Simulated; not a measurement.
HfB: band structure with r2SCAN

Crystal: HfB.

```xyz
2
Lattice="0.0000 2.3100 2.3100 2.3100 0.0000 2.3100 2.3100 2.3100 0.0000" Properties=species:S:1:pos:R:3 pbc="T T T"
Hf    2.3100    2.3100    2.3100
B     0.0000    0.0000    0.0000
```

* Program: an electronic-structure code
* Task: band structure
* Functional: r2SCAN
* Potentials or basis: built-in PAW
* Cutoff: 500 eV (not typed: the program's choice for these potentials)
* k mesh: 10 × 10 × 10
* Occupations: fermi-dirac, width 0.05 eV
* Spin: no spin polarisation
* Path: [["G", "X", "W", "K", "G", "L", "U", "W", "L", "K"], ["U", "X"]]
* Points for each segment of the path: 14

The pressure is 28.9 GPa and the band gap on the k mesh is none (metal or under the smearing width).

Levels at the corners of the path, in eV from the Fermi level:
```
point  band 12  band 13  band 14  band 15  band 16  band 17  band 18  band 19
    Γ    -9.95     2.44     2.44     2.44     4.25     4.25     4.25     4.36
    X    -7.26    -1.11    -1.06     2.51     2.51     6.41     8.32     8.32
    W    -6.13    -1.43    -1.43    -1.32     5.88     5.88     8.34     8.47
    K    -6.33    -2.25    -1.34     0.27     3.40     7.27     8.47    10.35
    Γ    -9.95     2.44     2.44     2.44     4.25     4.25     4.25     4.36
    L    -5.22    -4.48    -1.46    -1.46     6.91     6.91     8.08     8.84
    U    -6.33    -2.25    -1.34     0.27     3.40     7.27     8.47    10.35
    W    -6.13    -1.43    -1.43    -1.32     5.88     5.88     8.34     8.47
    L    -5.22    -4.48    -1.46    -1.46     6.91     6.91     8.08     8.84
    K    -6.33    -2.25    -1.34     0.27     3.40     7.27     8.47    10.35
    U    -6.33    -2.25    -1.34     0.27     3.40     7.27     8.47    10.35
    X    -7.26    -1.11    -1.06     2.51     2.51     6.41     8.32     8.32
```

It took 1.4 s on 2 threads of AMD EPYC 9R45 96-Core Processor (Zen 5), with other jobs on the host, peak memory 0.41 GiB.

Caveat: the pressure on the cell as given is tens of GPa; spin-orbit coupling is left out, which moves the levels of the heavy elements; the PAW data sets come from PBE, with cores solved anew for the run's functional, which leaves a small shift of forces and pressure.
